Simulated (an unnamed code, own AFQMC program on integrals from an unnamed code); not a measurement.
# GeH− (singlet): AFQMC on the coupled-cluster ladder at distance Ge1–H2 = 3.026 Å, aug-cc-pVDZ, part 2 of 3

unnamed code, Gaussian basis, and an in-house AFQMC program on its integrals; all values are calculated; aug-cc-pVDZ, frozen cores.

**11. wB97M-V (unrestricted)**

The input, in.yaml:

```yaml
crystal:
  periodic: [false, false, false]
  atoms:
    - {symbol: Ge, position_ang: [0.000000, 0.000000, 0.000000]}
    - {symbol: H, position_ang: [0.000000, 0.000000, 3.026000]}
basis:
  gaussian: {orbitals: aug-cc-pVDZ}
total_charge: -1
magnetization: {spin_polarized: true, initial_magnetization: 0}
hamiltonian: {xc: {name: wB97M-V}}
output: {orbitals: {seedname: orbitals}}
```

Launch:

```sh
dft run in.yaml --threads 1 --pin off --events-out ev --progress --plain --max-ram 5632MiB --backend cpu
```

The log of the run, cut to the lines that bear on the results:

```text
Functional definition: wB97M-V
  name "wB97M-V"
  cite "Mardirossian & Head-Gordon, J. Chem. Phys. 144, 214110 (2016) doi:10.1063/1.4952647"
  cite "Becke, J. Chem. Phys. 107, 8554 (1997) doi:10.1063/1.475007"
  cite "Vydrov & Van Voorhis, J. Chem. Phys. 133, 244103 (2010) doi:10.1063/1.3521275"
  # Of w^i u^j: cxij and so on, Table III.
[...]
  gx(w, u) = 1 - cx + cx01*u + cx10*w
[...]
493 factors; integrals over basis functions are off by at most 7.5e-4 eV
171 factors; integrals over basis functions are off by at most 2.2e-4 eV
[...]
mean field -56527.29060287 eV, -2077.3396140817 hartree, gradient 1.3e-5 eV, S^2 1.005652; 6 other end points of the search recorded, 0 dependent functions left out
reference -56527.29063407 eV, -2077.3396152282 hartree; 17, 17 occupied and 28, 28 virtual orbitals, 493 factors
Total energy: -56527.29063407 eV, -2077.3396152282 hartree
```

It took 10 s on 1 thread of AMD EPYC 7R13 (Zen 3), shared host; peak memory 1.5 GiB.

From the report: ⟨S²⟩ of the determinant 1.006 (pure singlet: 0.00). The determinant is far from a pure spin state, so its energy mixes those of several spin states (harmless only where they are near-degenerate, as at dissociation).

**12. B2PLYP (unrestricted)**

in.yaml, as its differences from that of step 11:

```diff
@@ -9,3 +9,3 @@
 magnetization: {spin_polarized: true, initial_magnetization: 0}
-hamiltonian: {xc: {name: wB97M-V}}
-output: {orbitals: {seedname: orbitals}}
+hamiltonian: {xc: {name: B2PLYP}}
+correlation: {electrons: outside_noble_gas}
```

The command is unchanged.

The log of the run, cut to the lines that bear on the results:

```text
Functional definition: B2PLYP
  name "B2PLYP"
  cite "Grimme, J. Chem. Phys. 124, 034108 (2006) doi:10.1063/1.2148954"
  cite "Becke, Phys. Rev. A 38, 3098 (1988) doi:10.1103/PhysRevA.38.3098"
  cite "Lee, Yang & Parr, Phys. Rev. B 37, 785 (1988) doi:10.1103/PhysRevB.37.785"
[...]
493 factors; integrals over basis functions are off by at most 7.5e-4 eV
[...]
mean field -56518.47395526 eV, -2077.0156082584 hartree, gradient 5.0e-6 eV, S^2 1.307508; 19 other end points of the search recorded, 0 dependent functions left out
14 core orbitals not correlated: weight in the atoms' cores, before any rotation towards them, 1.000 or more for the frozen orbitals, at most 0.000 for the correlated occupied ones
reference -56518.47406509 eV, -2077.0156122943 hartree; 3, 3 occupied and 28, 28 virtual orbitals, 493 factors
second order -2.44861312 eV of doubles, -0.00000000 eV of singles
Total energy: -56519.13519063 eV, -2077.0399082098 hartree
```

Run time: 9.5 s. Hardware: 1 thread of AMD EPYC 7R13 (Zen 3), shared host; peak memory 1.5 GiB.

From the report: ⟨S²⟩ of the determinant 1.308 (pure singlet: 0.00). The determinant is far from a pure spin state, so its energy mixes those of several spin states (harmless only where they are near-degenerate, as at dissociation).

**13. Phaseless AFQMC, CISD trial on RHF**

It reads the integrals that the CCSD(T) run on this determinant wrote.

Launch:

```sh
afqmc ham --method phaseless --trial cisd --walkers 4000 --populations 20 --least-time 60 --time-step 0.005 --steps-per-block 50 --equilibration-blocks 40 --max-blocks 4000 --target-error 0.00029 --factor-cut 1e-05 --seed 5798 --release-times 0.24,0.51,0.99,1.62,2.4 --release-step 0.03 --release-every 3 --taylor-order 6
```

The log of the run:

```text
orbitals 31  electrons 3 3  factors 206 of 493
reference energy -2075.76164167 Eh
CCSD correlation -0.12297242 Eh in 17 cycles, weight of the determinant in the CISD state 0.7627
energy of the start -2075.884612 Eh
 block  time / (1/Eh)  mean weight  energy / Eh
     1     0.250  0.9999  -2075.883517
     2     0.500  0.9999  -2075.883374
     3     0.750  0.9999  -2075.883723
     4     1.000  0.9999  -2075.884171
     5     1.250  1.0001  -2075.884638
     6     1.500  1.0001  -2075.885251
     7     1.750  1.0000  -2075.885806
     8     2.000  1.0000  -2075.886313
     9     2.250  0.9998  -2075.886585
    10     2.500  1.0000  -2075.886951
    11     2.750  0.9998  -2075.887443
    13     3.250  0.9999  -2075.887623
    15     3.750  1.0000  -2075.888204
    17     4.250  0.9999  -2075.888490
    19     4.750  0.9999  -2075.888778
    21     5.250  1.0002  -2075.888780
    23     5.750  0.9998  -2075.888837
    25     6.250  0.9999  -2075.889314
    27     6.750  0.9999  -2075.889038
    29     7.250  1.0002  -2075.889186
    31     7.750  1.0000  -2075.888559
    33     8.250  1.0001  -2075.888902
    35     8.750  1.0002  -2075.889976
    37     9.250  1.0001  -2075.889195
    39     9.750  0.9999  -2075.889919
    41    10.250  1.0001  -2075.890766
    43    10.750  1.0000  -2075.890592
    45    11.250  1.0000  -2075.890281
    47    11.750  1.0001  -2075.890896
    49    12.250  0.9996  -2075.890276
    51    12.750  0.9997  -2075.890305
    53    13.250  1.0000  -2075.890513
    55    13.750  0.9999  -2075.890860
    57    14.250  1.0001  -2075.891031
    59    14.750  0.9997  -2075.890298
    61    15.250  1.0001  -2075.890851
    63    15.750  0.9998  -2075.891318
    65    16.250  1.0002  -2075.890637
    67    16.750  0.9996  -2075.890995
    69    17.250  1.0000  -2075.890933
    71    17.750  1.0000  -2075.890866
    73    18.250  1.0000  -2075.891861
    75    18.750  1.0002  -2075.891442
    77    19.250  1.0000  -2075.890496
    79    19.750  1.0000  -2075.891834
    81    20.250  1.0002  -2075.892380
    83    20.750  0.9998  -2075.892061
    85    21.250  1.0001  -2075.891593
    87    21.750  1.0000  -2075.891000
    89    22.250  0.9999  -2075.891184
error from the spread of 20 populations
released: time / (1/Eh)  energy / Eh  error  mean overlap
  0.24  -2075.891290  0.000235  1.0007
  0.51  -2075.891646  0.000192  1.0040
  0.99  -2075.891837  0.000154  1.0070
  1.62  -2075.892374  0.000219  1.0068
  2.40  -2075.892703  0.000245  1.0066
energy -2075.891014 +/- 0.000186 Eh
```

Hardware: 1 × NVIDIA H100 80GB HBM3 with 2 threads of AMD EPYC 7R13 (Zen 3), shared host.

Energy -56487.8722 ± 0.0051 eV. Caveats: constraint bias not in the error.

**14. Phaseless AFQMC, single-determinant trial on RHF (settings varied)**

It reads the integrals that the CCSD(T) run on this determinant wrote.

Launch:

```sh
afqmc ham --method phaseless --trial hf --walkers 40 --populations 1 --least-time 40 --time-step 0.04 --steps-per-block 25 --equilibration-blocks 6 --max-blocks 60 --target-error 0.00116 --factor-cut 1e-05 --seed 8654 --taylor-order 4
```

The log of the run:

```text
orbitals 31  electrons 3 3  factors 206 of 493
reference energy -2075.76164167 Eh
CCSD correlation -0.12297242 Eh in 17 cycles, weight of the determinant in the CISD state 0.7627
energy of the start -2075.761642 Eh
 block  time / (1/Eh)  mean weight  energy / Eh
     1     1.000  1.0108  -2075.828663
     2     2.000  1.0039  -2075.854325
     3     3.000  1.0144  -2075.858712
     4     4.000  1.0021  -2075.863665
     5     5.000  0.9894  -2075.887517
     6     6.000  1.0206  -2075.941631
     7     7.000  0.9964  -2075.888562
     8     8.000  1.0015  -2075.861712
     9     9.000  0.9916  -2075.886945
    10    10.000  0.9979  -2075.879462
    11    11.000  0.9885  -2075.936559
    12    12.000  0.9930  -2075.891808
    13    13.000  1.0105  -2075.877123
    14    14.000  0.9914  -2075.841288
    15    15.000  1.0081  -2075.862002
    16    16.000  0.9911  -2075.876865
    17    17.000  0.9946  -2075.869685
    18    18.000  1.0073  -2075.876940
    19    19.000  0.9914  -2075.850077
    20    20.000  0.9955  -2075.882770
    21    21.000  1.0057  -2075.849350
    22    22.000  0.9841  -2075.857999
    23    23.000  1.0034  -2075.905782
    24    24.000  1.0021  -2075.877201
    25    25.000  1.0170  -2075.892825
    26    26.000  1.0236  -2075.903398
    27    27.000  0.9962  -2075.876460
    28    28.000  1.0081  -2075.866843
    29    29.000  1.0149  -2075.887388
    30    30.000  1.0002  -2075.883699
    31    31.000  1.0076  -2075.869545
    32    32.000  0.9985  -2075.890741
    33    33.000  0.9920  -2075.855614
    34    34.000  0.9969  -2075.869886
    35    35.000  1.0038  -2075.885858
    36    36.000  1.0153  -2075.891333
    37    37.000  1.0012  -2075.920469
    38    38.000  0.9952  -2075.857634
    39    39.000  0.9897  -2075.902888
    40    40.000  0.9956  -2075.864138
    41    41.000  1.0034  -2075.877538
    42    42.000  0.9989  -2075.859809
    43    43.000  0.9822  -2075.861788
    44    44.000  0.9966  -2075.904910
    45    45.000  1.0190  -2075.883084
    46    46.000  0.9871  -2075.878064
    47    47.000  1.0046  -2075.878866
    48    48.000  0.9980  -2075.873478
    49    49.000  0.9915  -2075.876418
    50    50.000  1.0053  -2075.872835
    51    51.000  1.0127  -2075.886968
    52    52.000  1.0152  -2075.874173
    53    53.000  0.9988  -2075.875861
    54    54.000  0.9963  -2075.886972
    55    55.000  1.0096  -2075.901993
    56    56.000  0.9963  -2075.876627
    57    57.000  1.0124  -2075.877165
    58    58.000  0.9958  -2075.882287
    59    59.000  0.9951  -2075.881985
    60    60.000  1.0207  -2075.873918
    61    61.000  1.0069  -2075.878024
    62    62.000  0.9942  -2075.876876
    63    63.000  1.0078  -2075.866904
    64    64.000  1.0114  -2075.858053
    65    65.000  0.9936  -2075.873898
    66    66.000  1.0095  -2075.886879
blocks merged  error / Eh  count
     1  0.002157  60
     2  0.002201  30
     4  0.002187  15
energy -2075.878624 +/- 0.002201 Eh
```

Hardware: 1 × NVIDIA H100 80GB HBM3 with 2 threads of AMD EPYC 7R13 (Zen 3), shared host.

Energy -56487.5350 ± 0.0599 eV. The run doesn't count as converged. Caveats: constraint bias not in the error; error not settled; error above the target.

**15. UHF**

in.yaml, as its differences from that of step 12:

```diff
@@ -9,3 +9,3 @@
 magnetization: {spin_polarized: true, initial_magnetization: 0}
-hamiltonian: {xc: {name: B2PLYP}}
-correlation: {electrons: outside_noble_gas}
+hamiltonian: {xc: hf}
+output: {orbitals: {seedname: orbitals}}
```

Launch:

```sh
dft run in.yaml --threads 1 --pin off --events-out ev --progress --plain --max-ram 16896MiB --backend cuda --devices 0, --max-vram 18GiB
```

The log of the run, cut to the lines that bear on the results:

```text
Functional definition: HF
  name "HF"
  cite "Fock, Z. Phys. 61, 126 (1930) doi:10.1007/BF01340294"
  parent pbe
[...]
493 factors; integrals over basis functions are off by at most 7.5e-4 eV
[...]
mean field -56485.75332449 eV, -2075.8131472564 hartree, gradient 9.1e-6 eV, S^2 1.717982; 15 other end points of the search recorded, 0 dependent functions left out
reference -56485.75332449 eV, -2075.8131472564 hartree; 17, 17 occupied and 28, 28 virtual orbitals, 493 factors
Total energy: -56485.75332449 eV, -2075.8131472564 hartree
```

Run time: 4.2 s. Hardware: 1 × NVIDIA H100 80GB HBM3 with 1 thread of AMD EPYC 7R13 (Zen 3), shared host; peak host memory 1.5 GiB.

From the report: ⟨S²⟩ of the determinant 1.718 (pure singlet: 0.00). The determinant is far from a pure spin state, so its energy mixes those of several spin states (harmless only where they are near-degenerate, as at dissociation).

**16. CCSD(T) on UHF**

in.yaml, as its differences from that of step 15:

```diff
@@ -9,3 +9,2 @@
 magnetization: {spin_polarized: true, initial_magnetization: 0}
-hamiltonian: {xc: hf}
-output: {orbitals: {seedname: orbitals}}
+correlation: {method: ccsd_t, electrons: outside_noble_gas, hamiltonian_folder: ham}
```

Same command.

The log of the run, cut to the lines that bear on the results:

```text
Functional definition: HF
  name "HF"
  cite "Fock, Z. Phys. 61, 126 (1930) doi:10.1007/BF01340294"
  parent pbe
[...]
493 factors; integrals over basis functions are off by at most 7.5e-4 eV
[...]
mean field -56485.75332449 eV, -2075.8131472564 hartree, gradient 8.2e-7 eV, S^2 1.717983; 35 other end points of the search recorded, 0 dependent functions left out
determinant -56485.75332449 eV, -2075.8131472564 hartree, with singles and doubles -56488.29245654 eV, -2075.9064586382 hartree
[...]
second order -1.58998573 eV of doubles, -0.00000000 eV of singles
cycle   1  -2.54414849 eV  change   -5.0e-3 eV  update   1.1e-2
[...]
cycle  16  -2.61669322 eV  change   -4.1e-6 eV  update   6.0e-6
perturbative correction -0.20550933 eV, -0.0075523284 hartree
WARN: the results are in doubt because among natural orbitals full CI differs from the method by +0.620 eV
Total energy: -56488.57552704 eV, -2075.9168612871 hartree
In doubt: among natural orbitals full CI differs from the method by +0.620 eV
```

Run time: 15 s. Hardware: 1 × NVIDIA H100 80GB HBM3 with 1 thread of AMD EPYC 7R13 (Zen 3), shared host; peak host memory 1.5 GiB.

From the report: ⟨S²⟩ of the determinant 1.718 (pure singlet: 0.00); correlation -2.8222 eV; T1 0.120; largest double amplitude 0.16. The determinant is far from a pure spin state, so its energy mixes those of several spin states (harmless only where they are near-degenerate, as at dissociation). Mind the lines of doubt at the end of the log.

This run also writes the integrals to the folder ham.

**17. Full CI in the symmetry of the determinant**

The input, in.yaml:

```yaml
crystal:
  periodic: [false, false, false]
  atoms:
    - {symbol: Ge, position_ang: [0.000000, 0.000000, 0.000000]}
    - {symbol: H, position_ang: [0.000000, 0.000000, 3.026000]}
basis:
  gaussian: {orbitals: aug-cc-pVDZ, occupation: {up: {"A1": 9, "A2": 1, "B1": 3, "B2": 4}, down: {"A1": 9, "A2": 1, "B1": 4, "B2": 3}}}
total_charge: -1
correlation: {method: fci, electrons: outside_noble_gas}
```

The command is unchanged.

The log of the run:

```text
Functional definition: HF
  name "HF"
  cite "Fock, Z. Phys. 61, 126 (1930) doi:10.1007/BF01340294"
  parent pbe
  exchange = exact_x
  correlation = 0
793 factors; integrals over basis functions are off by at most 1.4e-7 eV
Error: restricted determinants cannot hold 3 alpha and 4 beta electrons in irrep 1 (counted from 0)
```

Wall time 1.6 s (1 × NVIDIA H100 80GB HBM3 with 1 thread of AMD EPYC 7R13 (Zen 3), shared host); peak host memory 1.5 GiB.

The run was refused; it gives no energy for the table.

(Continued in part 3 of 3.)
